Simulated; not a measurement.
**CH₅AlBNO: single points with varied inputs**

How do the results and run time of CH₅AlBNO respond when the settings are drawn wide?

Computed with an electronic-structure code, Gaussian basis. Level: the settings change from run to run.

## 1. The geometry

The geometry comes from an earlier relaxation with PBE0-D4 in a triple-zeta def2 set; it is a stationary point, not always the lowest conformer.

SMILES `B[N]1[AlH][CH]1O`, 10 atoms, charge 0, spin multiplicity 1.

Atoms are counted from 1 here; the program's logs count them from 0.

Bond lengths: B1–N2 1.392 Å, B1–H6 1.200 Å, B1–H7 1.206 Å, N2–Al3 1.766 Å, N2–C4 1.520 Å, Al3–C4 1.914 Å, Al3–H8 1.570 Å, C4–O5 1.393 Å, C4–H9 1.093 Å, O5–H10 0.965 Å. Angles: N2–B1–H6 119.9°, N2–B1–H7 119.8°, H6–B1–H7 120.3°, B1–N2–Al3 164.0°, B1–N2–C4 125.2°, Al3–N2–C4 70.8°, N2–Al3–C4 48.6°, N2–Al3–H8 144.7°, C4–Al3–H8 166.5°, N2–C4–Al3 60.6°, N2–C4–O5 114.7°, N2–C4–H9 111.1°, Al3–C4–O5 119.2°, Al3–C4–H9 125.9°, O5–C4–H9 112.4°, C4–O5–H10 108.5°.

## 2. wPBEh/cc-pVTZ-DK

Options: unrestricted orbitals, high accuracy.

The input, in.yaml:

```yaml
crystal:
  periodic: [false, false, false]
  atoms:
    - {symbol: B, position_ang: [0.245453, 1.320551, 0.921842]}
    - {symbol: N, position_ang: [-0.091655, 0.017365, 0.566631]}
    - {symbol: Al, position_ang: [-0.491084, -1.702752, 0.600968]}
    - {symbol: C, position_ang: [-0.343008, -0.465977, -0.852466]}
    - {symbol: O, position_ang: [0.789750, -0.503120, -1.663138]}
    - {symbol: H, position_ang: [0.417287, 1.601401, 2.075931]}
    - {symbol: H, position_ang: [0.358800, 2.164601, 0.067369]}
    - {symbol: H, position_ang: [-0.645102, -2.964883, 1.522569]}
    - {symbol: H, position_ang: [-1.167941, 0.082603, -1.313998]}
    - {symbol: H, position_ang: [1.010500, 0.399211, -1.922808]}
basis:
  gaussian: {orbitals: cc-pVTZ-DK}
magnetization: {spin_polarized: true, initial_magnetization: 0}
hamiltonian: {xc: {name: wPBEh}}
accuracy: high
```

Command:

```console
dft run in.yaml --threads 2 --pin off --events-out ev --progress --plain --max-ram 4352MiB
```

The log of the run:

```text
Functional definition: wPBEh
  name "wPBEh"
  cite "Heyd, Scuseria & Ernzerhof, J. Chem. Phys. 118, 8207 (2003) doi:10.1063/1.1564060"
  cite "Krukau, Vydrov, Izmaylov & Scuseria, J. Chem. Phys. 125, 224106 (2006) doi:10.1063/1.2404663"
  cite "Heyd & Scuseria, J. Chem. Phys. 120, 7274 (2004) doi:10.1063/1.1668634"
  cite "Ernzerhof & Perdew, J. Chem. Phys. 109, 3313 (1998) doi:10.1063/1.476928"
  cite "Perdew, Burke & Ernzerhof, Phys. Rev. Lett. 77, 3865 (1996) doi:10.1103/PhysRevLett.77.3865"
  parent pbe
  parameter a = 0.25
  parameter omega = 0.11/bohr
  exchange = wpbe_x - a*pbe_x_sr(omega) + a*exact_x_sr(omega)
  correlation = pbe_c
3992 factors; integrals over basis functions are off by at most 3.4e-9 eV
122 factors; integrals over basis functions are off by at most 1.3e-9 eV
mean field evaluation 1: about -11925.3610 eV, gradient 5.0e1 eV
mean field evaluation 2: about -11857.0407 eV, gradient 1.2e2 eV
mean field evaluation 4: about -11935.7434 eV, gradient 1.2e1 eV
mean field evaluation 8: about -11936.2954 eV, gradient 3.5e-1 eV
mean field evaluation 16: about -11936.2961 eV, gradient 2.3e-5 eV
mean field -11936.29610069 eV, -438.6507909883 hartree, gradient 3.5e-8 eV, S^2 0.000000; 0 other end points of the search recorded, 0 dependent functions left out
reference -11936.29610510 eV, -438.6507911505 hartree; 22, 22 occupied and 202, 202 virtual orbitals, 3992 factors
Total energy: -11936.29610510 eV, -438.6507911505 hartree
Relativity: scalar
```

Wall time 34 s (2 threads of Arm Neoverse V1, shared host); peak memory 1.7 GiB.

⟨S²⟩ 0.000.

## 3. B2PLYP/def2-TZVP

This run has multiplicity 3, finite nuclei, the search for lower states set to full.

Edit in.yaml of step 2 so:

```diff
@@ -14,5 +14,6 @@
 basis:
-  gaussian: {orbitals: cc-pVTZ-DK}
-magnetization: {spin_polarized: true, initial_magnetization: 0}
-hamiltonian: {xc: {name: wPBEh}}
-accuracy: high
+  gaussian: {orbitals: def2-TZVP, nuclear_model: gaussian}
+magnetization: {spin_polarized: true, initial_magnetization: 2}
+hamiltonian: {xc: {name: B2PLYP}}
+scf: {lower_state_search: full}
+output: {forces: true}
```

The command is unchanged.

The log of the run (excerpt; [...] marks lines left out):

```text
Functional definition: B2PLYP
  name "B2PLYP"
  cite "Grimme, J. Chem. Phys. 124, 034108 (2006) doi:10.1063/1.2148954"
  cite "Becke, Phys. Rev. A 38, 3098 (1988) doi:10.1103/PhysRevA.38.3098"
  cite "Lee, Yang & Parr, Phys. Rev. B 37, 785 (1988) doi:10.1103/PhysRevB.37.785"
[...]
1279 factors; integrals over basis functions are off by at most 1.0e-3 eV
[...]
mean field -11912.01005753 eV, -437.7582953637 hartree, gradient 1.6e-6 eV, S^2 2.012342; 9 other end points of the search recorded, 0 dependent functions left out
9 core orbitals not correlated: weight in the atoms' cores, before any rotation towards them, 1.000 or more for the frozen orbitals, at most 0.000 for the correlated occupied ones
reference -11912.01024087 eV, -437.7583021013 hartree; 14, 12 occupied and 168, 170 virtual orbitals, 1279 factors
second order -25.14434371 eV of doubles, -0.00000000 eV of singles
[...]
Atom 0 at     0.245453     1.320551     0.921842 Å, force     0.360291     0.792784    -0.085662 eV/Å
Atom 1 at    -0.091655     0.017365     0.566631 Å, force    -0.616251    -1.238508    -2.079047 eV/Å
Atom 2 at    -0.491084    -1.702752     0.600968 Å, force    -0.706566    -2.768208     3.231550 eV/Å
Atom 3 at    -0.343008    -0.465977    -0.852466 Å, force     2.613311     4.699776    -0.642017 eV/Å
Atom 4 at     0.789750    -0.503120    -1.663138 Å, force    -1.087201    -0.629081     0.629823 eV/Å
Atom 5 at     0.417287     1.601401     2.075931 Å, force    -0.077380    -0.202412    -0.180060 eV/Å
Atom 6 at     0.358800     2.164601     0.067369 Å, force    -0.039251    -0.158073     0.039861 eV/Å
Atom 7 at    -0.645102    -2.964883     1.522569 Å, force     0.008185     0.037317    -0.507728 eV/Å
Atom 8 at    -1.167941     0.082603    -1.313998 Å, force    -0.562930    -0.875224    -0.167294 eV/Å
Atom 9 at     1.010500     0.399211    -1.922808 Å, force     0.107792     0.341628    -0.239426 eV/Å
Dipole moment:    -0.110078     0.093464    -0.536098 e Å
```

Run time: 98 s. Hardware: 2 threads of Arm Neoverse V1, shared host; peak memory 0.97 GiB.

Largest force 5.416 eV/Å, dipole 2.67 D, ⟨S²⟩ 2.012.

## 4. revPBE0/aug-cc-pVTZ

This run has a point charge of 0.50 e beside it, D3(BJ) dispersion, relativity set to none, the search for lower states set to light.

Edit in.yaml of step 3 so:

```diff
@@ -14,6 +14,5 @@
 basis:
-  gaussian: {orbitals: def2-TZVP, nuclear_model: gaussian}
-magnetization: {spin_polarized: true, initial_magnetization: 2}
-hamiltonian: {xc: {name: B2PLYP}}
-scf: {lower_state_search: full}
+  gaussian: {orbitals: aug-cc-pVTZ, point_charges: [{charge: 0.50, position_ang: [5.058, -0.787, 0.404]}]}
+hamiltonian: {xc: {name: revPBE0}, dispersion: d3bj, pseudopotentials: {relativity: none}}
+scf: {lower_state_search: light}
 output: {forces: true}
```

The command is unchanged.

The log of the run (excerpt; [...] marks lines left out):

```text
Functional definition: revPBE0
  name "revPBE0"
  cite "Zhang & Yang, Phys. Rev. Lett. 80, 890 (1998) doi:10.1103/PhysRevLett.80.890"
  cite "Adamo & Barone, J. Chem. Phys. 110, 6158 (1999) doi:10.1063/1.478522"
  cite "Perdew, Burke & Ernzerhof, Phys. Rev. Lett. 77, 3865 (1996) doi:10.1103/PhysRevLett.77.3865"
[...]
1531 factors; their error is unknown
[...]
mean field -11926.19411971 eV, -438.2795500347 hartree, gradient 2.7e-5 eV, S^2 0.000000; 0 other end points of the search recorded, 0 dependent functions left out
[...]
reference -11926.19417946 eV, -438.2795522303 hartree; 22, 22 occupied and 327, 327 virtual orbitals, 1531 factors
Total energy: -11926.60787677 eV, -438.2947553260 hartree
Atom 0 at     0.245453     1.320551     0.921842 Å, force    -0.023888     0.239244     0.055282 eV/Å
Atom 1 at    -0.091655     0.017365     0.566631 Å, force     0.149321     0.062584     0.030130 eV/Å
Atom 2 at    -0.491084    -1.702752     0.600968 Å, force    -0.271055    -0.292259     0.067294 eV/Å
Atom 3 at    -0.343008    -0.465977    -0.852466 Å, force    -0.278813    -0.002665     0.036930 eV/Å
Atom 4 at     0.789750    -0.503120    -1.663138 Å, force     0.377821     0.109068    -0.173577 eV/Å
Atom 5 at     0.417287     1.601401     2.075931 Å, force     0.033079    -0.010835     0.002488 eV/Å
Atom 6 at     0.358800     2.164601     0.067369 Å, force     0.024494    -0.011174     0.003079 eV/Å
Atom 7 at    -0.645102    -2.964883     1.522569 Å, force     0.042664    -0.018096     0.009329 eV/Å
Atom 8 at    -1.167941     0.082603    -1.313998 Å, force     0.048694    -0.031168     0.005884 eV/Å
Atom 9 at     1.010500     0.399211    -1.922808 Å, force    -0.075570    -0.061718    -0.020722 eV/Å
Dipole moment:    -0.382451    -0.323050     0.055502 e Å
```

Wall time 20 s (2 threads of Arm Neoverse V1, shared host); peak memory 1.4 GiB.

Largest force 0.430 eV/Å, dipole 2.42 D.

## 5. wB97M-V/def2-mTZVP

Options: coordinates scaled by 0.96, a grid of angular degree 47, the search for lower states set to off.

The input, in.yaml:

```yaml
crystal:
  periodic: [false, false, false]
  atoms:
    - {symbol: B, position_ang: [0.235634, 1.267729, 0.884969]}
    - {symbol: N, position_ang: [-0.087989, 0.016671, 0.543966]}
    - {symbol: Al, position_ang: [-0.471441, -1.634642, 0.576929]}
    - {symbol: C, position_ang: [-0.329287, -0.447338, -0.818368]}
    - {symbol: O, position_ang: [0.758160, -0.482995, -1.596613]}
    - {symbol: H, position_ang: [0.400595, 1.537345, 1.992893]}
    - {symbol: H, position_ang: [0.344448, 2.078017, 0.064674]}
    - {symbol: H, position_ang: [-0.619298, -2.846288, 1.461666]}
    - {symbol: H, position_ang: [-1.121223, 0.079299, -1.261438]}
    - {symbol: H, position_ang: [0.970080, 0.383243, -1.845896]}
basis:
  gaussian: {orbitals: def2-mTZVP, final_grid: {core_spheres: 20, valence_spheres: 16, degree: 47}}
hamiltonian: {xc: {name: wB97M-V}}
scf: {lower_state_search: off}
output: {forces: true}
```

The command is unchanged.

The log of the run (excerpt; [...] marks lines left out):

```text
Functional definition: wB97M-V
  name "wB97M-V"
  cite "Mardirossian & Head-Gordon, J. Chem. Phys. 144, 214110 (2016) doi:10.1063/1.4952647"
  cite "Becke, J. Chem. Phys. 107, 8554 (1997) doi:10.1063/1.475007"
  cite "Vydrov & Van Voorhis, J. Chem. Phys. 133, 244103 (2010) doi:10.1063/1.3521275"
  # Of w^i u^j: cxij and so on, Table III.
[...]
  gx(w, u) = 1 - cx + cx01*u + cx10*w
  gss(w, u) = css00 + css04*u^4 + css10*w + css20*w^2 + css43*w^4*u^3
  gos(w, u) = cos00 + cos10*w + (cos20 + cos21*u)*w^2 + (cos60 + cos61*u)*w^6
[...]
      + integral(e_c_pw_mod_opposite_spin*gos(b97_w_opposite, b97_u_opposite)) + vv10(b, c)
[...]
1091 factors; integrals over basis functions are off by at most 9.5e-4 eV
309 factors; integrals over basis functions are off by at most 1.1e-5 eV
[...]
Atom 1 at    -0.087989     0.016671     0.543966 Å, force    -0.004245    -0.184977     0.929898 eV/Å
Atom 2 at    -0.471441    -1.634642     0.576929 Å, force    -0.548974    -2.278581     0.693022 eV/Å
Atom 3 at    -0.329287    -0.447338    -0.818368 Å, force    -1.412614    -0.553183    -0.339474 eV/Å
Atom 4 at     0.758160    -0.482995    -1.596613 Å, force     1.850971    -2.213458    -1.191184 eV/Å
Atom 5 at     0.400595     1.537345     1.992893 Å, force     0.183966     0.328888     1.080386 eV/Å
Atom 6 at     0.344448     2.078017     0.064674 Å, force     0.111076     0.828929    -0.790656 eV/Å
Atom 7 at    -0.619298    -2.846288     1.461666 Å, force    -0.089934    -0.736662     0.522512 eV/Å
Atom 8 at    -1.121223     0.079299    -1.261438 Å, force    -1.303061     0.815745    -0.675891 eV/Å
Atom 9 at     0.970080     0.383243    -1.845896 Å, force     0.757155     2.280653    -0.772731 eV/Å
Dipole moment:    -0.243432    -0.315999     0.019984 e Å
Checks for a lower state left out: stability, starts, cluster_reference, orbital_swaps, neighbouring_geometries, increment
```

Wall time 7.5 s (2 threads of Arm Neoverse V1, shared host).

Largest force 3.122 eV/Å, dipole 1.92 D.

[end of part 1 of 2]
